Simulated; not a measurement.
# TiO2: a normal mode against strain

Aim: map the energy of TiO2 (R-3m, No. 166; 3 atoms in the cell) over two coordinates, and find its wells, ridges and stiffness.

Computed with an electronic-structure code (DFT PBE+D3(BJ), scalar-relativistic, plane waves, PAW, unless a step's input says otherwise).

3 further runs of the same task are left out: 1 for a known fault of the program, 1 that didn't finish, 1 set aside as unsound or not needed.

## Step 1: Starting point

It takes space group R-3m (No. 166, trigonal). Conventional cell: a = 2.972 Å, b = 2.972 Å, c = 14.608 Å, α = 90.00°, β = 90.00°, γ = 120.00°. Ti (site symmetry -3m) is surrounded by 6 O at 1.97 Å. O (site symmetry 3m) has 3 Ti at 1.97 Å as nearest neighbours.

As a file:

```
CELL_PARAMETERS angstrom
1.48620 0.85806 4.86926
-1.48620 0.85806 4.86926
0.00000 -1.71612 4.86926
ATOMIC_POSITIONS crystal
Ti 0.00000 0.00000 0.00000
O 0.60041 0.60041 0.60041
O 0.39959 0.39959 0.39959
```

It goes back to an entry of the Materials Project, which need not be the stable form.

This cell was relaxed beforehand with the same method: volume 12.42 Å³/atom, gap on the mesh 2.46 eV.

## Step 2: The grid

The energy is mapped over a normal mode and a strain (zone-centre modes of the cell shown) (x along [1 0 0], y along [1 2 0], z along [0 0 1] of the conventional cell).

- amplitude of mode 4 (144 cm⁻¹), largest displacement in the unstrained cell: 5 values from −0.171 to 0.171 Å
- normal strain along x: 5 values from −7.0 to 7.0 %

Nothing else is relaxed (the pattern is fixed in fractional coordinates). Energies count from the relaxed high-symmetry cell. Points are written as (first, second).

The modes come from a phonon run on the reference cell, made beforehand.

The patterns, per unit of each coordinate (Å):

```
atom      x1     y1     z1
 Ti1  -0.668  0.000  0.000
  O2   1.000  0.000  0.000
  O3   1.000  0.000  0.000
```

Of the runs on the grid, 8 are shown in the steps below; the others differ only in the two coordinates.

## Step 3: Grid point (0.000 Å, −7.0 %)

input.yaml

```yaml
crystal:
  lattice:
    - [1.382168184, 0.8580593258, 4.8692561771]
    - [-1.382168184, 0.8580593258, 4.8692561771]
    - [0.0, -1.716118652, 4.869256177]
  atoms:
    - { symbol: Ti, position: [0.0, 0.0, 0.0] }
    - { symbol: O, position: [0.6004139744, 0.6004139744, 0.6004139744] }
    - { symbol: O, position: [0.3995860256, 0.3995860256, 0.3995860256] }
basis:
  ecutwfc: 520.0
kpoints:
  mp_grid: { grid: [12, 12, 12] }
hamiltonian:
  xc: pbe
  pseudopotentials: { kind: paw, paw: { folder: soft_1 } }
  dispersion: d3bj
scf:
  occupations: { method: gaussian, width: 0.05 }
output:
  forces: true
  stress: true
  eigenvalues: true
```

Run with:

```bash
$ dft run input.yaml --threads 1 --pin off --max-ram 2048MiB --backend cpu --events-out ev --progress --plain --runs-dir out
```

Log:

```text
Warning: RAYON_NUM_THREADS=1 ignored (pool sized by the plan → 1); use --threads N
basis.fft_grid_basis auto: the FFT boxes are laid along the combinations [[1, -1, 0], [1, 0, -1], [1, 0, 0]] of the cell's own vectors, 2.764, 2.922 and 5.134 Å long. The dense box has 24×24×40 points. Along the cell's own vectors, as sized, it would have 40×40×40, 2.78 times as many. Of the 4 symmetry operations that the crystal satisfies within crystal.symmetry.tolerance (time reversal apart; of a slab, those that keep its plane) the dense box along the cell's own vectors carries 4, and the one as laid loses 2 of those. basis.fft_grid_basis: typed keeps the cell's own vectors: state it where this run's energies or levels are differenced outside the engine with another run's, or held beside a run that keeps those vectors.
Engine: dft, aarch64-unknown-linux-gnu
Pseudopotentials: kind: paw
Pseudopotential: Ti, paw, valence charge 12, recommended cutoff 420 eV (normal), <dir>
Pseudopotential: O, paw, valence charge 6, recommended cutoff 420 eV (normal), <dir>
Functional definition: PBE
  parameter kappa = 0.804
  parameter beta = 0.06672455060314922
  exchange = pbe_x(kappa = kappa, mu = beta*pi^2/3)
  correlation = pbe_c(beta = beta)
Crystal: 3 atoms, lattice volume = 34.649 Å³
Basis set: ecut = 520 eV, 937 PW (Γ), FFT grids on a1−a2, a1−a3, a1, exchange–correlation on 48×48×80 points (8 copies of the dense FFT grid, shifted against one another)
Bands: 16, of which v1, the nominal top of the filled ones, is band 12 counted from 1 (11 counted from 0)
Symmetry: 4 space group operations
Space group: C2/m (ITA 12), of the structure as read, at distance tolerance 3.3e-5 Å
k-points: 476 of 1728
Non-local potential: Ti, projectors of the file, l = 0: 3, l = 1: 2, l = 2: 3, l = 3: 1
Non-local potential: O, projectors of the file, l = 0: 2, l = 1: 2, l = 2: 1
PAW form: soft (Blöchl's): semilocal exchange-correlation on the pseudo side does not see the compensation charge
PAW one-centre angular grid: Ti, 590 points (default); XC on 64 Gauss nodes
PAW one-centre angular grid: O, 110 points (default); XC on 64 Gauss nodes
Initial density: superposition of atomic densities (chi_scale 0.1, normalization cell, long waves kept (reshape's long-wave potential 0.07 eV rms))
Initial wavefunctions: pseudopotential atomic-orbital guess
Functional: x = pbe(κ = 0.804, μ = 0.2195149727645171), c = pbe(β = 0.06672455060314922)
SCF iter   1: F=—  HF=-3639.378217 eV  |F-HF|=—  |Δ(HF+E_count)|=         —  Δρ=6.24e-2  dr2=2.50e0  ethr=3.10e-3  ⟨swp⟩=6.0  Hψ=37560  notcnv=0
preconditioner: auto → none  [insulator: Δε(μ)=2.079 eV  Ē_g=10.370 eV  σ=0.050 eV  W_gap=1.00  n_scr=4 (ndim 8)  ℏωp=25.2 eV  f_vac=0.078  D(μ)=0.00/eV (n_scr^D=0)  ε∞_Penn≈6.9]
SCF iter   2: F=—  HF=-3638.674229 eV  |F-HF|=—  |Δ(HF+E_count)|=   7.04e-1  Δρ=4.02e-2  dr2=6.28e-1  ethr=3.10e-3  ⟨swp⟩=3.9  Hψ=20691  notcnv=0
SCF iter   3: F=—  HF=-3638.729962 eV  |F-HF|=—  |Δ(HF+E_count)|=   5.57e-2  Δρ=4.95e-2  dr2=7.63e-1  ethr=2.62e-3  ⟨swp⟩=2.5  Hψ=14127  notcnv=0
SCF iter   4: F=—  HF=-3638.609125 eV  |F-HF|=—  |Δ(HF+E_count)|=   1.21e-1  Δρ=1.14e-2  dr2=2.81e-2  ethr=2.62e-3  ⟨swp⟩=2.0  Hψ=13328  notcnv=0
SCF iter   5: F=—  HF=-3638.618368 eV  |F-HF|=—  |Δ(HF+E_count)|=   9.24e-3  Δρ=1.24e-3  dr2=5.37e-4  ethr=1.17e-4  ⟨swp⟩=2.0  Hψ=12044  notcnv=0
SCF iter   6: F=—  HF=-3638.618334 eV  |F-HF|=—  |Δ(HF+E_count)|=   3.38e-5  Δρ=3.58e-4  dr2=2.45e-5  ethr=2.24e-6  ⟨swp⟩=2.6  Hψ=12868  notcnv=0
SCF iter   7: F=—  HF=-3638.618335 eV  |F-HF|=—  |Δ(HF+E_count)|=   1.37e-6  Δρ=8.56e-5  dr2=1.16e-6  ethr=1.02e-7  ⟨swp⟩=2.6  Hψ=13872  notcnv=0
SCF iter   8: F=—  HF=-3638.618336 eV  |F-HF|=—  |Δ(HF+E_count)|=   8.19e-7  Δρ=2.00e-5  dr2=1.04e-7  ethr=4.82e-9  ⟨swp⟩=2.0  Hψ=12533  notcnv=0
SCF iter   9: F=-3638.618336 eV  HF=-3638.618336 eV  |F-HF|=1.38e-9  |Δ(HF+E_count)|=   9.83e-9  Δρ=3.29e-6  dr2=2.73e-9  ethr=4.17e-10  ⟨swp⟩=5.4  Hψ=30333  notcnv=0
SCF 1 converged in 9 iterations: F = -3638.618336 eV  dr2 = 2.73e-9
SCF converged after 9 iterations
Free energy (F): -3638.618336 eV
Harris-Foulkes:  -3638.618336 eV  (|F-HF|=1.38e-9)
Internal energy: -3638.618336 eV  (E = F + TS)
E sigma→0 (E₀):  -3638.618336 eV
Fermi energy:    8.040981 eV
--- Per-component energies (eV) ---
  E_band       = -243.387582
  E_kinetic    = 622.205519
  E_local      = -2288.743090  (includes V_loc(G=0)·N_el)
  E_nonlocal   = 163.339918
  E_hartree    = 924.836114
  E_xc         = -261.715795
  E_vxc        = -331.354607  (∫ρ·V_xc dr)
  E_paw        = -1366.444271  (= ΣΔE_a)
  E_vpaw       = -258.506127  (= ΣTr[D̂ρ^β])
  E_aug_tail   = 0.000408  (compensation charges beyond the density's cutoff)
  E_ewald      = -1431.449910
  E_disp       = -0.647229  (pairwise vdW)
  E_smearing   = -0.000000  (= −TS)
  E_closure    = 0.000000  (closes the sum)
  Σ components = -3638.618336   (vs F -3638.618336, Δ=0.00e0)
--- Forces (eV/Å), atoms counted from 1 ---
  atom   1  Ti     0.00000000    -0.00000000    -0.00000000
  atom   2  O      0.00000000     0.30132691    -1.08187391
  atom   3  O     -0.00000000    -0.30132691     1.08187391
  max |Σ_I F_I| component: 0.00e0 eV/Å
--- Stress (GPa, compression-positive) ---
       37.330139      -0.000000      -0.000000
       -0.000000      11.965331      -2.684242
       -0.000000      -2.684242       9.284995
  P = ⅓ Tr σ = 19.5268 GPa (195.268 kbar)
--- Band table (eV; the first three rows and the last of 476) ---
  k-point 0: bands = ["-49.4303", "-25.7742", "-25.4112", "-25.3418", "-11.2961", "-9.1678", "2.0196", "2.4644", "2.8946", "6.1244", "6.3068", "6.5423", "9.3158", "9.7358", "11.3247", "13.9034"]
  k-point 1: bands = ["-49.4237", "-25.7632", "-25.4675", "-25.3502", "-11.1938", "-9.2247", "2.1347", "2.4516", "2.9646", "5.7389", "6.3880", "6.4058", "9.4583", "9.8921", "11.3100", "13.7296"]
  k-point 2: bands = ["-49.4054", "-25.7399", "-25.6113", "-25.3731", "-10.9182", "-9.3724", "2.4342", "2.4685", "3.1504", "4.8690", "6.1085", "6.5542", "9.6843", "10.2366", "11.2635", "13.3552"]
  k-point 475: bands = ["-49.4303", "-25.7756", "-25.4112", "-25.3418", "-11.2018", "-9.3142", "2.4160", "2.7795", "2.8731", "5.1247", "6.2271", "6.5948", "9.3287", "9.7386", "11.5329", "13.8667"]
```

Run time: 37 s. Hardware: 1 thread of Arm Neoverse N1, shared host; peak memory 0.54 GiB.

That is 279 meV from the zero.

## Step 4: The run at (−0.086 Å, 7.0 %)

input.yaml

```yaml
crystal:
  lattice:
    - [1.5902365128, 0.8580593258, 4.8692561771]
    - [-1.5902365128, 0.8580593258, 4.8692561771]
    - [0.0, -1.716118652, 4.869256177]
  atoms:
    - { symbol: Ti, position: [0.0192284732, -0.0192284732, 0.0] }
    - { symbol: O, position: [0.5716493852, 0.6291785636, 0.6004139744] }
    - { symbol: O, position: [0.3708214364, 0.4283506148, 0.3995860256] }
basis:
  ecutwfc: 520.0
kpoints:
  mp_grid: { grid: [12, 12, 12] }
hamiltonian:
  xc: pbe
  pseudopotentials: { kind: paw, paw: { folder: soft_1 } }
  dispersion: d3bj
scf:
  occupations: { method: gaussian, width: 0.05 }
output:
  forces: true
  stress: true
  eigenvalues: true
```

Run with:

```bash
$ dft run input.yaml --threads 1 --pin off --max-ram 2048MiB --backend cpu --events-out ev --progress --plain --runs-dir out
```

Log:

```text
Warning: RAYON_NUM_THREADS=1 ignored (pool sized by the plan → 1); use --threads N
basis.fft_grid_basis auto: the FFT boxes are laid along the combinations [[1, 0, -1], [0, 1, -1], [0, 0, 1]] of the cell's own vectors, 3.026, 3.026 and 5.163 Å long. The dense box has 24×24×40 points. Along the cell's own vectors, as sized, it would have 40×40×40, 2.78 times as many. basis.fft_grid_basis: typed keeps the cell's own vectors: state it where this run's energies or levels are differenced outside the engine with another run's, or held beside a run that keeps those vectors.
Engine: dft, aarch64-unknown-linux-gnu
Pseudopotentials: kind: paw
Pseudopotential: Ti, paw, valence charge 12, recommended cutoff 420 eV (normal), <dir>
Pseudopotential: O, paw, valence charge 6, recommended cutoff 420 eV (normal), <dir>
Functional definition: PBE
  parameter kappa = 0.804
  parameter beta = 0.06672455060314922
  exchange = pbe_x(kappa = kappa, mu = beta*pi^2/3)
  correlation = pbe_c(beta = beta)
Crystal: 3 atoms, lattice volume = 39.865 Å³
Basis set: ecut = 520 eV, 1077 PW (Γ), FFT grids on a1−a3, a2−a3, a3, exchange–correlation on 48×48×80 points (8 copies of the dense FFT grid, shifted against one another)
Bands: 16, of which v1, the nominal top of the filled ones, is band 12 counted from 1 (11 counted from 0)
Symmetry: 2 space group operations
Space group: C2 (ITA 5), of the structure as read, at distance tolerance 3.4e-5 Å
k-points: 476 of 1728 (time reversal used)
Non-local potential: Ti, projectors of the file, l = 0: 3, l = 1: 2, l = 2: 3, l = 3: 1
Non-local potential: O, projectors of the file, l = 0: 2, l = 1: 2, l = 2: 1
PAW form: soft (Blöchl's): semilocal exchange-correlation on the pseudo side does not see the compensation charge
PAW one-centre angular grid: Ti, 590 points (default); XC on 64 Gauss nodes
PAW one-centre angular grid: O, 110 points (default); XC on 64 Gauss nodes
Initial density: superposition of atomic densities (chi_scale 0.1, normalization cell, long waves kept (reshape's long-wave potential 0.06 eV rms))
Initial wavefunctions: pseudopotential atomic-orbital guess
Functional: x = pbe(κ = 0.804, μ = 0.2195149727645171), c = pbe(β = 0.06672455060314922)
SCF iter   1: F=—  HF=-3639.125251 eV  |F-HF|=—  |Δ(HF+E_count)|=         —  Δρ=5.05e-2  dr2=1.67e0  ethr=3.10e-3  ⟨swp⟩=5.9  Hψ=34840  notcnv=0
preconditioner: auto → none  [insulator: Δε(μ)=1.952 eV  Ē_g=9.351 eV  σ=0.050 eV  W_gap=1.00  n_scr=12 (ndim 8)  ℏωp=23.5 eV  f_vac=0.090  D(μ)=0.00/eV (n_scr^D=0)  ε∞_Penn≈7.3]
SCF iter   2: F=—  HF=-3638.776716 eV  |F-HF|=—  |Δ(HF+E_count)|=   3.49e-1  Δρ=3.76e-2  dr2=6.54e-1  ethr=3.10e-3  ⟨swp⟩=2.0  Hψ=16204  notcnv=0
SCF iter   3: F=—  HF=-3638.897088 eV  |F-HF|=—  |Δ(HF+E_count)|=   1.20e-1  Δρ=5.68e-2  dr2=1.26e0  ethr=2.72e-3  ⟨swp⟩=2.2  Hψ=13730  notcnv=0
SCF iter   4: F=—  HF=-3638.726830 eV  |F-HF|=—  |Δ(HF+E_count)|=   1.70e-1  Δρ=1.13e-2  dr2=4.16e-2  ethr=2.72e-3  ⟨swp⟩=2.0  Hψ=13328  notcnv=0
SCF iter   5: F=—  HF=-3638.735129 eV  |F-HF|=—  |Δ(HF+E_count)|=   8.30e-3  Δρ=1.92e-3  dr2=1.61e-3  ethr=1.73e-4  ⟨swp⟩=2.0  Hψ=12147  notcnv=0
SCF iter   6: F=—  HF=-3638.734852 eV  |F-HF|=—  |Δ(HF+E_count)|=   2.77e-4  Δρ=5.47e-4  dr2=1.05e-4  ethr=6.71e-6  ⟨swp⟩=2.0  Hψ=12123  notcnv=0
SCF iter   7: F=—  HF=-3638.734852 eV  |F-HF|=—  |Δ(HF+E_count)|=   4.74e-8  Δρ=1.50e-4  dr2=7.00e-6  ethr=4.39e-7  ⟨swp⟩=2.0  Hψ=12416  notcnv=0
SCF iter   8: F=—  HF=-3638.734848 eV  |F-HF|=—  |Δ(HF+E_count)|=   3.36e-6  Δρ=2.74e-5  dr2=1.34e-7  ethr=2.92e-8  ⟨swp⟩=2.0  Hψ=12717  notcnv=0
SCF iter   9: F=-3638.734848 eV  HF=-3638.734848 eV  |F-HF|=1.75e-8  |Δ(HF+E_count)|=   1.37e-8  Δρ=1.12e-5  dr2=2.43e-8  ethr=4.17e-10  ⟨swp⟩=5.1  Hψ=31865  notcnv=0
SCF 1 converged in 9 iterations: F = -3638.734848 eV  dr2 = 2.43e-8
SCF converged after 9 iterations
Free energy (F): -3638.734848 eV
Harris-Foulkes:  -3638.734848 eV  (|F-HF|=1.75e-8)
Internal energy: -3638.734848 eV  (E = F + TS)
E sigma→0 (E₀):  -3638.734848 eV
Fermi energy:    6.413752 eV
--- Per-component energies (eV) ---
  E_band       = -278.875889
  E_kinetic    = 611.574891
  E_local      = -2266.729750  (includes V_loc(G=0)·N_el)
  E_nonlocal   = 161.314403
  E_hartree    = 898.943787
  E_xc         = -259.140266
  E_vxc        = -327.800578  (∫ρ·V_xc dr)
  E_paw        = -1364.079541  (= ΣΔE_a)
  E_vpaw       = -255.117745  (= ΣTr[D̂ρ^β])
  E_aug_tail   = 0.000389  (compensation charges beyond the density's cutoff)
  E_ewald      = -1420.060388
  E_disp       = -0.558374  (pairwise vdW)
  E_smearing   = -0.000000  (= −TS)
  E_closure    = 0.000000  (closes the sum)
  Σ components = -3638.734848   (vs F -3638.734848, Δ=0.00e0)
--- Forces (eV/Å), atoms counted from 1 ---
  atom   1  Ti     0.31530195    -0.00000000     0.00000000
  atom   2  O     -0.15764834     0.14951963     0.61256745
  atom   3  O     -0.15764834    -0.14951963    -0.61256745
  max |Σ_I F_I| component: 5.26e-6 eV/Å
--- Stress (GPa, compression-positive) ---
      -18.637210      -0.000000      -0.000000
       -0.000000      -7.661567      -1.173145
       -0.000000      -1.173145      -4.529200
  P = ⅓ Tr σ = -10.2760 GPa (-102.760 kbar)
--- Band table (eV; the first three rows and the last of 476) ---
  k-point 0: bands = ["-51.4545", "-27.7247", "-27.5025", "-27.4642", "-12.2308", "-10.5542", "1.2409", "1.4939", "1.7135", "4.4450", "4.5154", "5.0151", "7.7931", "7.8546", "9.0680", "11.3320"]
  k-point 1: bands = ["-51.4505", "-27.7180", "-27.5136", "-27.4939", "-12.1452", "-10.5976", "1.3405", "1.5206", "1.7362", "4.0502", "4.5569", "5.0431", "7.6034", "8.1829", "9.0415", "11.2727"]
  k-point 2: bands = ["-51.4395", "-27.7011", "-27.5884", "-27.5282", "-11.9104", "-10.7137", "1.5349", "1.6226", "1.8779", "3.4001", "4.2643", "5.1353", "7.6354", "8.5018", "8.9486", "11.0244"]
  k-point 475: bands = ["-51.4544", "-27.7255", "-27.5025", "-27.4642", "-12.1314", "-10.6958", "1.4282", "1.6835", "1.9770", "3.8809", "4.5200", "4.6529", "7.7892", "7.8719", "9.2002", "11.2592"]
```

Run time: 70 s. Hardware: 1 thread of Arm Neoverse N1, shared host; peak memory 0.67 GiB.

On the map this point reads 162 meV.

## Step 5: Grid point (−0.086 Å, 0.0 %)

Changes to input.yaml since step 4:

```diff
@@ -2,4 +2,4 @@
   lattice:
-    - [1.5902365128, 0.8580593258, 4.8692561771]
-    - [-1.5902365128, 0.8580593258, 4.8692561771]
+    - [1.4862023484, 0.8580593258, 4.8692561771]
+    - [-1.4862023484, 0.8580593258, 4.8692561771]
     - [0.0, -1.716118652, 4.869256177]
```

Run with:

```bash
$ dft run input.yaml --threads 1 --pin off --max-ram 2048MiB --backend cpu --events-out ev --progress --plain --runs-dir out
```

Log:

```text
[... 35 lines left out ...]
SCF 1 converged in 9 iterations: F = -3638.873571 eV  dr2 = 1.25e-8
SCF converged after 9 iterations
Free energy (F): -3638.873571 eV
Harris-Foulkes:  -3638.873571 eV  (|F-HF|=7.86e-9)
Internal energy: -3638.873571 eV  (E = F + TS)
E sigma→0 (E₀):  -3638.873571 eV
Fermi energy:    7.197746 eV
--- Per-component energies (eV) ---
  E_band       = -262.433106
  E_kinetic    = 616.699012
  E_local      = -2277.001291  (includes V_loc(G=0)·N_el)
  E_nonlocal   = 162.250629
  E_hartree    = 910.987786
  E_xc         = -260.400322
  E_vxc        = -329.535065  (∫ρ·V_xc dr)
  E_paw        = -1365.247724  (= ΣΔE_a)
  E_vpaw       = -256.819768  (= ΣTr[D̂ρ^β])
  E_aug_tail   = 0.000380  (compensation charges beyond the density's cutoff)
  E_ewald      = -1425.562579
  E_disp       = -0.599462  (pairwise vdW)
  E_smearing   = -0.000000  (= −TS)
  E_closure    = 0.000000  (closes the sum)
  Σ components = -3638.873571   (vs F -3638.873571, Δ=0.00e0)
--- Forces (eV/Å), atoms counted from 1 ---
  atom   1  Ti    -0.45695755     0.00000000     0.00000000
  atom   2  O      0.22847992     0.17000530    -0.18292441
  atom   3  O      0.22847992    -0.17000530     0.18292441
  max |Σ_I F_I| component: 2.29e-6 eV/Å
--- Stress (GPa, compression-positive) ---
        3.525127      -0.000000      -0.000000
       -0.000000       1.801026      -1.401812
       -0.000000      -1.401812       1.484858
  P = ⅓ Tr σ = 2.2703 GPa (22.703 kbar)
--- Band table (eV; the first three rows and the last of 476) ---
  k-point 0: bands = ["-50.4640", "-26.7692", "-26.4845", "-26.4708", "-11.7979", "-9.9483", "1.5910", "2.0951", "2.1113", "5.2039", "5.2332", "5.5430", "8.7677", "8.8005", "10.1901", "12.6977"]
  k-point 1: bands = ["-50.4588", "-26.7603", "-26.5173", "-26.4900", "-11.7049", "-9.9956", "1.6979", "2.0230", "2.2304", "4.7256", "5.3180", "5.6187", "8.5335", "9.1876", "10.1621", "12.5209"]
  k-point 2: bands = ["-50.4446", "-26.7384", "-26.6320", "-26.5134", "-11.4516", "-10.1206", "1.9756", "1.9978", "2.4248", "4.0062", "5.0703", "5.7555", "8.5602", "9.5318", "10.0760", "12.1736"]
  k-point 475: bands = ["-50.4640", "-26.7702", "-26.4845", "-26.4708", "-11.7010", "-10.0906", "2.0489", "2.0558", "2.3367", "4.4640", "5.2764", "5.3009", "8.7772", "8.7930", "10.3502", "12.6464"]
```

Run time: 79 s. Hardware: 1 thread of Arm Neoverse N1, shared host; peak memory 0.64 GiB.

That is 24 meV from the zero.

## Step 6: Grid point (−0.086 Å, −7.0 %)

Changes to input.yaml since step 5:

```diff
@@ -2,4 +2,4 @@
   lattice:
-    - [1.4862023484, 0.8580593258, 4.8692561771]
-    - [-1.4862023484, 0.8580593258, 4.8692561771]
+    - [1.382168184, 0.8580593258, 4.8692561771]
+    - [-1.382168184, 0.8580593258, 4.8692561771]
     - [0.0, -1.716118652, 4.869256177]
```

Run with:

```bash
$ dft run input.yaml --threads 1 --pin off --max-ram 2048MiB --backend cpu --events-out ev --progress --plain --runs-dir out
```

Log:

```text
[... 36 lines left out ...]
SCF 1 converged in 10 iterations: F = -3638.542318 eV  dr2 = 1.97e-9
SCF converged after 10 iterations
Free energy (F): -3638.542318 eV
Harris-Foulkes:  -3638.542318 eV  (|F-HF|=1.68e-9)
Internal energy: -3638.542318 eV  (E = F + TS)
E sigma→0 (E₀):  -3638.542318 eV
Fermi energy:    8.126345 eV
--- Per-component energies (eV) ---
  E_band       = -242.972507
  E_kinetic    = 623.158106
  E_local      = -2297.026223  (includes V_loc(G=0)·N_el)
  E_nonlocal   = 163.793057
  E_hartree    = 928.867933
  E_xc         = -261.822602
  E_vxc        = -331.492843  (∫ρ·V_xc dr)
  E_paw        = -1366.844653  (= ΣΔE_a)
  E_vpaw       = -259.139011  (= ΣTr[D̂ρ^β])
  E_aug_tail   = 0.000391  (compensation charges beyond the density's cutoff)
  E_ewald      = -1428.021061
  E_disp       = -0.647266  (pairwise vdW)
  E_smearing   = -0.000000  (= −TS)
  E_closure    = -0.000000  (closes the sum)
  Σ components = -3638.542318   (vs F -3638.542318, Δ=0.00e0)
--- Forces (eV/Å), atoms counted from 1 ---
  atom   1  Ti    -1.26651567     0.00000000     0.00000000
  atom   2  O      0.63325693     0.53432727    -1.34056102
  atom   3  O      0.63325693    -0.53432727     1.34056102
  max |Σ_I F_I| component: 1.80e-6 eV/Å
--- Stress (GPa, compression-positive) ---
       40.082660      -0.000000      -0.000000
       -0.000000      14.731290      -4.756185
       -0.000000      -4.756185      11.599554
  P = ⅓ Tr σ = 22.1378 GPa (221.378 kbar)
--- Band table (eV; the first three rows and the last of 476) ---
  k-point 0: bands = ["-49.3280", "-25.7030", "-25.3198", "-25.2704", "-11.2673", "-9.1836", "1.9901", "2.5302", "2.9607", "5.9587", "6.2034", "6.2213", "9.7229", "10.0539", "11.4221", "13.9432"]
  k-point 1: bands = ["-49.3213", "-25.6932", "-25.3767", "-25.2781", "-11.1653", "-9.2367", "2.1037", "2.4997", "3.0402", "5.4856", "6.2602", "6.3223", "9.5892", "10.3583", "11.4098", "13.7736"]
  k-point 2: bands = ["-49.3028", "-25.6775", "-25.5156", "-25.3012", "-10.8905", "-9.3747", "2.4106", "2.4745", "3.2230", "4.6997", "6.0973", "6.4559", "9.6247", "10.7048", "11.3783", "13.4073"]
  k-point 475: bands = ["-49.3280", "-25.7044", "-25.3198", "-25.2704", "-11.1721", "-9.3286", "2.4319", "2.7903", "2.8997", "5.1282", "6.0171", "6.2832", "9.7381", "10.0447", "11.6323", "13.9102"]
```

Wall time 72 s (1 thread of Arm Neoverse N1, shared host); peak memory 0.62 GiB.

That is 355 meV from the zero.

[end of part 1 of 2]
